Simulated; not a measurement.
# Al2S3O12: field gradients as cell or settings change

Aim: follow the field gradients at the nuclei of Al2S3O12 through further changes. The cell is a COD entry. Its positions were relaxed in an earlier run. Planned: a check of xc; xy shear strain of -4 %; atom 29 (O) moved by 0.15 Å; a check of shift with chi_scale with symmetry.

Computed with an electronic-structure code (DFT, PBE, plane-wave PAW, default files, scalar-relativistic, as far as a step names no other, unless a step's input says otherwise).

2 further runs of the same task are left out: 1 that didn't finish, 1 set aside as unsound or not needed.

## 1. The system as given

The structure is trigonal, space group R-3 (No. 148). The conventional cell has a = 8.032 Å, b = 8.032 Å, c = 21.360 Å, α = 90.00°, β = 90.00°, γ = 120.00°. Around Al (site symmetry 3) lie 6 O at 1.88 Å. Al (site symmetry 3) is surrounded by 6 O at 1.89 Å. Around S (site symmetry 1) lie 4 O at 1.47 to 1.49 Å. O (site symmetry 1) has 1 S at 1.48 Å and 1 Al at 1.88 Å as nearest neighbours. O (site symmetry 1) is surrounded by 1 S at 1.47 Å and 1 Al at 1.88 Å. O (site symmetry 1) is surrounded by 1 S at 1.48 Å and 1 Al at 1.89 Å. Around O (site symmetry 1) lie 1 S at 1.49 Å and 1 Al at 1.89 Å.

Structure file:

```cif
data_structure
_symmetry_space_group_name_H-M 'P 1'
_symmetry_Int_Tables_number 1
_cell_length_a 8.4970
_cell_length_b 8.4970
_cell_length_c 8.4970
_cell_angle_alpha 56.411
_cell_angle_beta 56.411
_cell_angle_gamma 56.411
_cell_volume 397.79
loop_
_atom_site_label
_atom_site_type_symbol
_atom_site_fract_x
_atom_site_fract_y
_atom_site_fract_z
_atom_site_occupancy
Al1 Al 0.14273 0.14273 0.14273 1
Al2 Al 0.85727 0.85727 0.85727 1
Al3 Al 0.35183 0.35183 0.35183 1
Al4 Al 0.64817 0.64817 0.64817 1
S1 S 0.54031 0.24861 0.96282 1
S2 S 0.96282 0.54031 0.24861 1
S3 S 0.24861 0.96282 0.54031 1
S4 S 0.45969 0.75139 0.03718 1
S5 S 0.03718 0.45969 0.75139 1
S6 S 0.75139 0.03718 0.45969 1
O1 O 0.38233 0.19946 0.99162 1
O2 O 0.99162 0.38233 0.19946 1
O3 O 0.19946 0.99162 0.38233 1
O4 O 0.61767 0.80054 0.00838 1
O5 O 0.00838 0.61767 0.80054 1
O6 O 0.80054 0.00838 0.61767 1
O7 O 0.74265 0.11003 0.88051 1
O8 O 0.88051 0.74265 0.11003 1
O9 O 0.11003 0.88051 0.74265 1
O10 O 0.25735 0.88997 0.11949 1
O11 O 0.11949 0.25735 0.88997 1
O12 O 0.88997 0.11949 0.25735 1
O13 O 0.51637 0.45885 0.81710 1
O14 O 0.81710 0.51637 0.45885 1
O15 O 0.45885 0.81710 0.51637 1
O16 O 0.48363 0.54115 0.18290 1
O17 O 0.18290 0.48363 0.54115 1
O18 O 0.54115 0.18290 0.48363 1
O19 O 0.52243 0.22401 0.15867 1
O20 O 0.15867 0.52243 0.22401 1
O21 O 0.22401 0.15867 0.52243 1
O22 O 0.47757 0.77599 0.84133 1
O23 O 0.84133 0.47757 0.77599 1
O24 O 0.77599 0.84133 0.47757 1
```

The earlier run gave: gap on the mesh 6.26 eV, largest force 0.003 eV/Å, pressure 3.3 GPa.

The printed gradients, by site:

```tsv
site	atoms	first shell	V_zz (10²¹ V/m²)	η	C_Q (MHz)
Al1	1, 2	6 O at 1.88 Å	-0.16	0.00	-0.573 (²⁷Al)
Al3	3, 4	6 O at 1.89 Å	0.090	0.00	0.321 (²⁷Al)
S	5, 6, 7, 8, …	4 O at 1.47–1.49 Å	1.49	0.53	-2.51 (³³S)
O11	11, 12, 13, 14, …	1 S at 1.48 Å, 1 Al at 1.88 Å, angle 154°	15.16	0.09	-9.38 (¹⁷O)
O17	17, 18, 19, 20, …	1 S at 1.47 Å, 1 Al at 1.88 Å, angle 138°	14.68	0.24	-9.08 (¹⁷O)
O23	23, 24, 25, 26, …	1 S at 1.48 Å, 1 Al at 1.89 Å, angle 143°	15.05	0.12	-9.31 (¹⁷O)
O29	29, 30, 31, 32, …	1 S at 1.49 Å, 1 Al at 1.89 Å, angle 140°	14.79	0.11	-9.15 (¹⁷O)
```

V_zz is the principal component of the electric field gradient with the largest magnitude, η = (V_xx − V_yy)/V_zz and C_Q = eQV_zz/h. Nuclear quadrupole moments: year-2017 set (Pyykkö).

## 2. Settings changed: hamiltonian.xc = lda

input.yaml reads:

```yaml
crystal:
  lattice:
    - [4.016, 2.3186386811, 7.12]
    - [-4.016, 2.3186386811, 7.12]
    - [0.0, -4.6372773621, 7.12]
  atoms:
    - { symbol: Al, position: [0.1427321285, 0.1427321285, 0.1427321285] }
    - { symbol: Al, position: [0.8572678715, 0.8572678715, 0.8572678715] }
    - { symbol: Al, position: [0.3518252315, 0.3518252315, 0.3518252315] }
    - { symbol: Al, position: [0.6481747685, 0.6481747685, 0.6481747685] }
    - { symbol: S, position: [0.5403067869, 0.2486106286, 0.9628234189] }
    - { symbol: S, position: [0.9628234189, 0.5403067869, 0.2486106286] }
    - { symbol: S, position: [0.2486106286, 0.9628234189, 0.5403067869] }
    - { symbol: S, position: [0.4596932131, 0.7513893714, 0.0371765811] }
    - { symbol: S, position: [0.0371765811, 0.4596932131, 0.7513893714] }
    - { symbol: S, position: [0.7513893714, 0.0371765811, 0.4596932131] }
    - { symbol: O, position: [0.3823263497, 0.1994645508, -0.0083771258] }
    - { symbol: O, position: [-0.0083771258, 0.3823263497, 0.1994645508] }
    - { symbol: O, position: [0.1994645508, -0.0083771258, 0.3823263497] }
    - { symbol: O, position: [0.6176736503, 0.8005354492, 1.0083771258] }
    - { symbol: O, position: [1.0083771258, 0.6176736503, 0.8005354492] }
    - { symbol: O, position: [0.8005354492, 1.0083771258, 0.6176736503] }
    - { symbol: O, position: [0.7426458629, 0.1100269347, 0.8805077231] }
    - { symbol: O, position: [0.8805077231, 0.7426458629, 0.1100269347] }
    - { symbol: O, position: [0.1100269347, 0.8805077231, 0.7426458629] }
    - { symbol: O, position: [0.2573541371, 0.8899730653, 0.1194922769] }
    - { symbol: O, position: [0.1194922769, 0.2573541371, 0.8899730653] }
    - { symbol: O, position: [0.8899730653, 0.1194922769, 0.2573541371] }
    - { symbol: O, position: [0.5163734721, 0.4588522254, 0.8170979816] }
    - { symbol: O, position: [0.8170979816, 0.5163734721, 0.4588522254] }
    - { symbol: O, position: [0.4588522254, 0.8170979816, 0.5163734721] }
    - { symbol: O, position: [0.4836265279, 0.5411477746, 0.1829020184] }
    - { symbol: O, position: [0.1829020184, 0.4836265279, 0.5411477746] }
    - { symbol: O, position: [0.5411477746, 0.1829020184, 0.4836265279] }
    - { symbol: O, position: [0.5224314091, 0.2240095719, 0.1586699552] }
    - { symbol: O, position: [0.1586699552, 0.5224314091, 0.2240095719] }
    - { symbol: O, position: [0.2240095719, 0.1586699552, 0.5224314091] }
    - { symbol: O, position: [0.4775685909, 0.7759904281, 0.8413300448] }
    - { symbol: O, position: [0.8413300448, 0.4775685909, 0.7759904281] }
    - { symbol: O, position: [0.7759904281, 0.8413300448, 0.4775685909] }
kpoints:
  mp_grid: { grid: [3, 3, 3] }
scf:
  occupations: { method: fermi_dirac, width: 0.02 }
hamiltonian:
  xc: lda
  pseudopotentials: { kind: paw }
output:
  forces: true
  stress: true
  populations: true
  efg:
    quadrupole_moments_barn: { Al: 0.1466, S: -0.0694, O: -0.02558 }
    contact_densities: true
```

Launch:

```bash
> dft run input.yaml --threads 1 --pin off --max-ram 3072MiB --backend cpu --events-out ev --progress --plain --runs-dir out
```

What it wrote:

```text
Warning: RAYON_NUM_THREADS=1 ignored (pool sized by the plan → 1); use --threads N
Engine: dft, aarch64-unknown-linux-gnu
Pseudopotentials: kind: paw
Pseudopotential: Al, paw, valence charge 3, recommended cutoff 420 eV (normal), Al.paw
Pseudopotential: S, paw, valence charge 6, recommended cutoff 420 eV (normal), S.paw
Pseudopotential: O, paw, valence charge 6, recommended cutoff 420 eV (normal), O.paw
Functional definition: SPW92
  exchange = slater_x
  correlation = pw_c
Crystal: 34 atoms, lattice volume = 397.794 Å³
Basis set: ecut = 420 eV, 7829 PW (Γ)
Bands: 130, of which v1, the nominal top of the filled ones, is band 96 counted from 1 (95 counted from 0)
Symmetry: 6 space group operations
Space group: R-3 (ITA 148), of the structure as read, at distance tolerance 7.4e-5 Å
k-points: 6 of 27
Non-local potential: Al, projectors of the file, l = 0: 2, l = 1: 2, l = 2: 1
Non-local potential: S, projectors of the file, l = 0: 2, l = 1: 2, l = 2: 2
Non-local potential: O, projectors of the file, l = 0: 2, l = 1: 2, l = 2: 1
PAW form: soft (Blöchl's): semilocal exchange-correlation on the pseudo side does not see the compensation charge
PAW frozen core: Al, regenerated for the run's functional, and the local potential with it (the file was generated under x = pbe(κ = 0.804, μ = 0.2195149727645171), c = pbe(β = 0.06672455060314922))
PAW frozen core: S, regenerated for the run's functional, and the local potential with it (the file was generated under x = pbe(κ = 0.804, μ = 0.2195149727645171), c = pbe(β = 0.06672455060314922))
PAW frozen core: O, regenerated for the run's functional, and the local potential with it (the file was generated under x = pbe(κ = 0.804, μ = 0.2195149727645171), c = pbe(β = 0.06672455060314922))
PAW one-centre angular grid: Al, 110 points (default); XC on 64 Gauss nodes
PAW one-centre angular grid: S, 110 points (default); XC on 64 Gauss nodes
PAW one-centre angular grid: O, 110 points (default); XC on 64 Gauss nodes
Initial density: superposition of atomic densities (neutral atoms: chi_scale 0, normalization atom), corrected by the library's trained network
Initial wavefunctions: pseudopotential atomic-orbital guess
Functional: x = slater, c = lda
SCF iter   1: F=—  HF=-20600.604133 eV  |F-HF|=—  |Δ(HF+E_count)|=         —  Δρ=1.27e-2  dr2=5.41e-1  ethr=1.77e-3  ⟨swp⟩=6.2  Hψ=3690  notcnv=0  defer=38
preconditioner: auto → Resta (q_TF=auto, 2.416 Å⁻¹)  ε∞=3.3  [insulator: Δε(μ)=6.008 eV  Ē_g=17.087 eV  σ=0.020 eV  W_gap=1.00  n_scr=100 (ndim 8)  ℏωp=25.8 eV  f_vac=0.153  D(μ)=0.00/eV (n_scr^D=0)  ε∞_Penn≈3.3]
SCF iter   2: F=—  HF=-20600.434562 eV  |F-HF|=—  |Δ(HF+E_count)|=   1.70e-1  Δρ=3.45e-3  dr2=3.46e-2  ethr=2.82e-4  ⟨swp⟩=2.0  Hψ=1330  notcnv=0  defer=176
SCF iter   3: F=—  HF=-20600.426620 eV  |F-HF|=—  |Δ(HF+E_count)|=   7.94e-3  Δρ=1.68e-3  dr2=9.02e-3  ethr=1.80e-5  ⟨swp⟩=2.0  Hψ=1044  notcnv=0  defer=176
SCF iter   4: F=—  HF=-20600.424614 eV  |F-HF|=—  |Δ(HF+E_count)|=   2.01e-3  Δρ=2.92e-4  dr2=4.22e-4  ethr=4.70e-6  ⟨swp⟩=2.8  Hψ=1125  notcnv=0  defer=176
SCF iter   5: F=—  HF=-20600.424743 eV  |F-HF|=—  |Δ(HF+E_count)|=   1.29e-4  Δρ=1.03e-4  dr2=5.86e-5  ethr=2.20e-7  ⟨swp⟩=2.7  Hψ=1173  notcnv=0  defer=176
SCF iter   6: F=—  HF=-20600.424851 eV  |F-HF|=—  |Δ(HF+E_count)|=   1.07e-4  Δρ=1.15e-4  dr2=4.10e-5  ethr=3.05e-8  ⟨swp⟩=2.0  Hψ=1141  notcnv=0  defer=176
SCF iter   7: F=—  HF=-20600.424844 eV  |F-HF|=—  |Δ(HF+E_count)|=   6.77e-6  Δρ=1.52e-5  dr2=1.05e-6  ethr=2.13e-8  ⟨swp⟩=2.0  Hψ=1075  notcnv=0  defer=176
SCF iter   8: F=-20600.424845 eV  HF=-20600.424845 eV  |F-HF|=2.00e-8  |Δ(HF+E_count)|=   1.21e-6  Δρ=4.07e-6  dr2=7.27e-8  ethr=5.21e-11  ⟨swp⟩=11.5  Hψ=4790  notcnv=0
SCF 1 converged in 8 iterations: F = -20600.424845 eV  dr2 = 7.27e-8
SCF converged after 8 iterations
Free energy (F): -20600.424845 eV
Harris-Foulkes:  -20600.424845 eV  (|F-HF|=2.00e-8)
Internal energy: -20600.424845 eV  (E = F + TS)
E sigma→0 (E₀):  -20600.424845 eV
Fermi energy:    5.957086 eV
--- Per-component energies (eV) ---
  E_band       = -951.262209
  E_kinetic    = 5047.565952
  E_local      = -12672.822599  (includes V_loc(G=0)·N_el)
  E_nonlocal   = 1402.269974
  E_hartree    = 4561.149834
  E_xc         = -2478.718349
  E_vxc        = -2889.096575  (∫ρ·V_xc dr)
  E_paw        = -8740.387460  (= ΣΔE_a)
  E_vpaw       = -961.543563  (= ΣTr[D̂ρ^β])
  E_aug_tail   = 0.061686  (compensation charges beyond the density's cutoff)
  E_ewald      = -7723.012049
  E_core_change = 3.468167  (= ΣΔE_core)
  E_smearing   = -0.000000  (= −TS)
  E_closure    = -0.000000  (closes the sum)
  Σ components = -20600.424845   (vs F -20600.424845, Δ=0.00e0)
--- Forces (eV/Å), atoms counted from 1 ---
  atom   1  Al     0.00000000    -0.00000000    -0.04226998
  atom   2  Al    -0.00000000     0.00000000     0.04226998
  atom   3  Al     0.00000000     0.00000000     0.00502475
  atom   4  Al    -0.00000000    -0.00000000    -0.00502475
  atom   5  S      0.02487259     0.02330487     0.00322341
  atom   6  S     -0.03261891     0.00988786     0.00322341
  atom   7  S      0.00774632    -0.03319273     0.00322341
  atom   8  S     -0.02487259    -0.02330487    -0.00322341
  atom   9  S      0.03261891    -0.00988786    -0.00322341
  atom  10  S     -0.00774632     0.03319273    -0.00322341
  atom  11  O      0.09283395    -0.00180030     0.39533697
  atom  12  O     -0.04485787     0.08129671     0.39533697
  atom  13  O     -0.04797608    -0.07949641     0.39533697
  atom  14  O     -0.09283395     0.00180030    -0.39533697
  atom  15  O      0.04485787    -0.08129671    -0.39533697
  atom  16  O      0.04797608     0.07949641    -0.39533697
  atom  17  O     -0.38940260    -0.30354992    -0.18999202
  atom  18  O      0.45758324    -0.18545759    -0.18999202
  atom  19  O     -0.06818064     0.48900751    -0.18999202
  atom  20  O      0.38940260     0.30354992     0.18999202
  atom  21  O     -0.45758324     0.18545759     0.18999202
  atom  22  O      0.06818064    -0.48900751     0.18999202
  atom  23  O      0.42400175    -0.26552029     0.12760170
  atom  24  O      0.01794644     0.49995643     0.12760170
  atom  25  O     -0.44194819    -0.23443614     0.12760170
  atom  26  O     -0.42400175     0.26552029    -0.12760170
  atom  27  O     -0.01794644    -0.49995643    -0.12760170
  atom  28  O      0.44194819     0.23443614    -0.12760170
  atom  29  O     -0.25670652     0.25149399    -0.31174252
  atom  30  O     -0.08944692    -0.34806137    -0.31174252
  atom  31  O      0.34615345     0.09656738    -0.31174252
  atom  32  O      0.25670652    -0.25149399     0.31174252
  atom  33  O      0.08944692     0.34806137     0.31174252
  atom  34  O     -0.34615345    -0.09656738     0.31174252
  max |Σ_I F_I| component: 4.44e-16 eV/Å
--- Stress (GPa, compression-positive) ---
       -5.748227       0.000000      -0.000000
       -0.000000      -5.748227       0.000000
       -0.000000       0.000000      -5.164674
  P = ⅓ Tr σ = -5.5537 GPa (-55.537 kbar)
--- PAW observables at the nuclei: V_zz in 10²¹ V/m², potentials from the cell's mean, atoms counted from 1 ---
  atom   1  Al V_zz =    -0.156475   η = 0.0000   by run symmetry: allowed   C_q = -0.5547 MHz
            electrostatic potential = -1225.045424 V   contact ρ = 9976.505961 e/Å³
  atom   2  Al V_zz =    -0.156475   η = 0.0000   by run symmetry: allowed   C_q = -0.5547 MHz
            electrostatic potential = -1225.045424 V   contact ρ = 9976.505961 e/Å³
  atom   3  Al V_zz =    +0.093496   η = 0.0000   by run symmetry: allowed   C_q = +0.3314 MHz
            electrostatic potential = -1225.094623 V   contact ρ = 9976.680159 e/Å³
  atom   4  Al V_zz =    +0.093496   η = 0.0000   by run symmetry: allowed   C_q = +0.3314 MHz
            electrostatic potential = -1225.094623 V   contact ρ = 9976.680159 e/Å³
  atom   5  S  V_zz =    +1.465060   η = 0.5405   by run symmetry: allowed   C_q = -2.4585 MHz
            electrostatic potential = -1623.699519 V   contact ρ = 19588.735984 e/Å³
  atom   6  S  V_zz =    +1.465060   η = 0.5405   by run symmetry: allowed   C_q = -2.4585 MHz
            electrostatic potential = -1623.699519 V   contact ρ = 19588.735985 e/Å³
  atom   7  S  V_zz =    +1.465060   η = 0.5405   by run symmetry: allowed   C_q = -2.4585 MHz
            electrostatic potential = -1623.699519 V   contact ρ = 19588.735985 e/Å³
  atom   8  S  V_zz =    +1.465060   η = 0.5405   by run symmetry: allowed   C_q = -2.4585 MHz
            electrostatic potential = -1623.699519 V   contact ρ = 19588.735984 e/Å³
  atom   9  S  V_zz =    +1.465060   η = 0.5405   by run symmetry: allowed   C_q = -2.4585 MHz
            electrostatic potential = -1623.699519 V   contact ρ = 19588.735985 e/Å³
  atom  10  S  V_zz =    +1.465060   η = 0.5405   by run symmetry: allowed   C_q = -2.4585 MHz
            electrostatic potential = -1623.699519 V   contact ρ = 19588.735985 e/Å³
  atom  11  O  V_zz =   +14.759979   η = 0.0911   by run symmetry: allowed   C_q = -9.1294 MHz
            electrostatic potential = -618.819410 V   contact ρ = 2123.333468 e/Å³
  atom  12  O  V_zz =   +14.759979   η = 0.0911   by run symmetry: allowed   C_q = -9.1294 MHz
            electrostatic potential = -618.819410 V   contact ρ = 2123.333468 e/Å³
  atom  13  O  V_zz =   +14.759979   η = 0.0911   by run symmetry: allowed   C_q = -9.1294 MHz
            electrostatic potential = -618.819410 V   contact ρ = 2123.333468 e/Å³
  atom  14  O  V_zz =   +14.759979   η = 0.0911   by run symmetry: allowed   C_q = -9.1294 MHz
            electrostatic potential = -618.819410 V   contact ρ = 2123.333468 e/Å³
  atom  15  O  V_zz =   +14.759979   η = 0.0911   by run symmetry: allowed   C_q = -9.1294 MHz
            electrostatic potential = -618.819410 V   contact ρ = 2123.333468 e/Å³
  atom  16  O  V_zz =   +14.759979   η = 0.0911   by run symmetry: allowed   C_q = -9.1294 MHz
            electrostatic potential = -618.819410 V   contact ρ = 2123.333468 e/Å³
  atom  17  O  V_zz =   +14.298482   η = 0.2456   by run symmetry: allowed   C_q = -8.8439 MHz
            electrostatic potential = -618.948081 V   contact ρ = 2124.053609 e/Å³
  atom  18  O  V_zz =   +14.298482   η = 0.2456   by run symmetry: allowed   C_q = -8.8439 MHz
            electrostatic potential = -618.948081 V   contact ρ = 2124.053609 e/Å³
  atom  19  O  V_zz =   +14.298482   η = 0.2456   by run symmetry: allowed   C_q = -8.8439 MHz
            electrostatic potential = -618.948081 V   contact ρ = 2124.053609 e/Å³
  atom  20  O  V_zz =   +14.298482   η = 0.2456   by run symmetry: allowed   C_q = -8.8439 MHz
            electrostatic potential = -618.948081 V   contact ρ = 2124.053609 e/Å³
  atom  21  O  V_zz =   +14.298482   η = 0.2456   by run symmetry: allowed   C_q = -8.8439 MHz
            electrostatic potential = -618.948081 V   contact ρ = 2124.053609 e/Å³
  atom  22  O  V_zz =   +14.298482   η = 0.2456   by run symmetry: allowed   C_q = -8.8439 MHz
            electrostatic potential = -618.948081 V   contact ρ = 2124.053609 e/Å³
  atom  23  O  V_zz =   +14.674847   η = 0.1198   by run symmetry: allowed   C_q = -9.0767 MHz
            electrostatic potential = -618.826765 V   contact ρ = 2123.794554 e/Å³
  atom  24  O  V_zz =   +14.674847   η = 0.1198   by run symmetry: allowed   C_q = -9.0767 MHz
            electrostatic potential = -618.826765 V   contact ρ = 2123.794554 e/Å³
  atom  25  O  V_zz =   +14.674847   η = 0.1198   by run symmetry: allowed   C_q = -9.0767 MHz
            electrostatic potential = -618.826765 V   contact ρ = 2123.794554 e/Å³
  atom  26  O  V_zz =   +14.674847   η = 0.1198   by run symmetry: allowed   C_q = -9.0767 MHz
            electrostatic potential = -618.826765 V   contact ρ = 2123.794554 e/Å³
  atom  27  O  V_zz =   +14.674847   η = 0.1198   by run symmetry: allowed   C_q = -9.0767 MHz
            electrostatic potential = -618.826765 V   contact ρ = 2123.794554 e/Å³
  atom  28  O  V_zz =   +14.674847   η = 0.1198   by run symmetry: allowed   C_q = -9.0767 MHz
            electrostatic potential = -618.826765 V   contact ρ = 2123.794554 e/Å³
  atom  29  O  V_zz =   +14.399615   η = 0.1084   by run symmetry: allowed   C_q = -8.9065 MHz
            electrostatic potential = -618.848441 V   contact ρ = 2124.027024 e/Å³
  atom  30  O  V_zz =   +14.399615   η = 0.1084   by run symmetry: allowed   C_q = -8.9065 MHz
            electrostatic potential = -618.848441 V   contact ρ = 2124.027024 e/Å³
  atom  31  O  V_zz =   +14.399615   η = 0.1084   by run symmetry: allowed   C_q = -8.9065 MHz
            electrostatic potential = -618.848441 V   contact ρ = 2124.027024 e/Å³
  atom  32  O  V_zz =   +14.399615   η = 0.1084   by run symmetry: allowed   C_q = -8.9065 MHz
            electrostatic potential = -618.848441 V   contact ρ = 2124.027024 e/Å³
  atom  33  O  V_zz =   +14.399615   η = 0.1084   by run symmetry: allowed   C_q = -8.9065 MHz
            electrostatic potential = -618.848441 V   contact ρ = 2124.027024 e/Å³
  atom  34  O  V_zz =   +14.399615   η = 0.1084   by run symmetry: allowed   C_q = -8.9065 MHz
            electrostatic potential = -618.848441 V   contact ρ = 2124.027024 e/Å³
--- Band table (eV; the first three rows and the last of 6) ---
[... 4 lines left out ...]
--- Löwdin populations: 34 sites ---
  site symbol       q [e]
     0     Al      1.7968
     1     Al      1.7968
     2     Al      1.8056
     3     Al      1.8056
     4      S      3.4660
     5      S      3.4660
     6      S      3.4660
     7      S      3.4660
     8      S      3.4660
     9      S      3.4660
    10      O      6.6952
    11      O      6.6952
    12      O      6.6952
    13      O      6.6952
    14      O      6.6952
    15      O      6.6952
    16      O      6.6766
    17      O      6.6766
    18      O      6.6766
    19      O      6.6766
    20      O      6.6766
    21      O      6.6766
    22      O      6.6841
    23      O      6.6841
    24      O      6.6841
    25      O      6.6841
    26      O      6.6841
    27      O      6.6841
    28      O      6.6951
    29      O      6.6951
    30      O      6.6951
    31      O      6.6951
    32      O      6.6951
    33      O      6.6951
  spilling = 0.018194 (of n_electrons = 192.000000)
```

Run time: 45 s. Hardware: 1 thread of Arm Neoverse V1, shared host; peak memory 0.75 GiB.

State: gap on the mesh 6.13 eV, largest force 0.529 eV/Å, pressure -5.6 GPa.

What changed since step 1 (V_zz in 10²¹ V/m²):

```csv
site,atoms,"V_zz, PBE relaxed","V_zz, xc lda","η, PBE relaxed","η, xc lda"
Al1,"1, 2",-0.16,-0.16,0.00,0.00
Al3,"3, 4",0.090,0.093,0.00,0.00
S,"5, 6, 7, …",1.49,1.47,0.53,0.54
O11,"11, 12, 13, …",15.16,14.76,0.09,0.09
O17,"17, 18, 19, …",14.68,14.30,0.24,0.25
O23,"23, 24, 25, …",15.05,14.67,0.12,0.12
O29,"29, 30, 31, …",14.79,14.40,0.11,0.11
```

The sizes of the gradients above 0.15 moved by 2.6 % in the median, 3 % at the site that moves most (small gradients counted from 0.15; Al1, -0.16).

(Part 1 of 4 ends here.)
